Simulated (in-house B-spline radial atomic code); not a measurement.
**Te⁴⁺: ionisation energy by several methods**

Wanted: one ionisation energy, Te⁴⁺ to configuration [Kr] 4d10 5s1, up the ladder of functionals.

Program: in-house B-spline radial atomic code version 1. Level of theory: scalar-relativistic (X2C), several functionals, spin-polarised, exact exchange averaged over the configuration; spherical all-electron atom at the radial basis limit. These are calculated values, not measurements, unless marked.

### Step 1. The atom as given

```
element       : tellurium (Z = 52)
charge        : +4
electrons     : 48
configuration : [Kr] 4d10 5s2
nucleus       : Fermi, rms radius 4.742 fm
```

Outer shells as boxes (Hund's rule):

[Kr] 4d10 5s2
```
[Kr] core
4d [↑↓][↑↓][↑↓][↑↓][↑↓]
5s [↑↓]
```

Where spins are not typed, each open shell is filled with up spins first.

### Step 2. BHandHLYP

Settings of the run:

```ini
Z = 52
electrons = 48.0
configuration = [Kr] 4d10 5s2
hamiltonian = x2c
method = bhandhlyp
spin_polarised = True
nucleus = fermi
rms_radius = 4.7423
mass_number = 130
atomic_mass = 129.906222745
speed_of_light = 137.035999084
exact_exchange = averaged over the configuration
```

The run is started by

```sh
$ python run_scf.py task.json out
```

task.json lists these runs, among others, and the program works through them in turn.

### Step 3. B97-1

Changes to the settings of step 2:

```diff
@@ -4,3 +4,3 @@
 hamiltonian = x2c
-method = bhandhlyp
+method = b97_1
 spin_polarised = True
```

### Step 4. M06-2X

Changes to the settings of step 3:

```diff
@@ -4,3 +4,3 @@
 hamiltonian = x2c
-method = b97_1
+method = m062x
 spin_polarised = True
```

### Step 5. LC-ωPBE

Changes to the settings of step 4:

```diff
@@ -4,3 +4,3 @@
 hamiltonian = x2c
-method = m062x
+method = lc_wpbe
 spin_polarised = True
```

### Step 6. PBE0

Changes to the settings of step 5:

```diff
@@ -4,3 +4,3 @@
 hamiltonian = x2c
-method = lc_wpbe
+method = pbe0
 spin_polarised = True
```

Before running: The tabulated ionisation energy is 59.3 ± 0.9 eV (measured; NIST Atomic Spectra Database). What does each method give, and which comes nearest?

**Answer**, as computed:

| method | rung | total energy (hartree) | ΔSCF (eV) | −ε highest (eV) | ΔSCF less tabulated (eV) |
| --- | --- | --- | --- | --- | --- |
| BHandHLYP | global hybrid | -6790.4206 | 58.200 | 55.423 (5s up) | -1.100 |
| B97-1 | global hybrid | -6790.2229 | 58.626 | 54.059 (5s up) | -0.674 |
| M06-2X | global hybrid | -6791.0448 | 58.377 | 55.081 (5s up) | -0.923 |
| PBE0 | global hybrid | -6790.0692 | 58.336 | 54.274 (5s up) | -0.964 |
| LC-ωPBE | range-separated hybrid | -6789.9392 | 58.284 | 57.211 (5s up) | -1.016 |

What this shows: Tables give 59.3 ± 0.9 eV (measured; NIST Atomic Spectra Database) for the ionisation energy. B97-1 misses by -0.674 eV, the least, and BHandHLYP by -1.100 eV (1.9 %), the most. The table's own uncertainty exceeds the spread between the methods, so their order is not settled. All methods miss on the same side by much the same amount, which points to something that they share. Relativistic terms that these runs lack can be as large as the gaps between close methods, so the nearest may be so by luck. Spin-orbit coupling is left out.

**Sources of the measured values.**

NIST Atomic Spectra Database reports: ionisation energy of Te⁴⁺ 59.3 ± 0.9 eV.

Cost: 5 timed runs behind this took 0.8 to 3.1 s of wall time each (median 0.98 s), on one thread (processor not recorded).
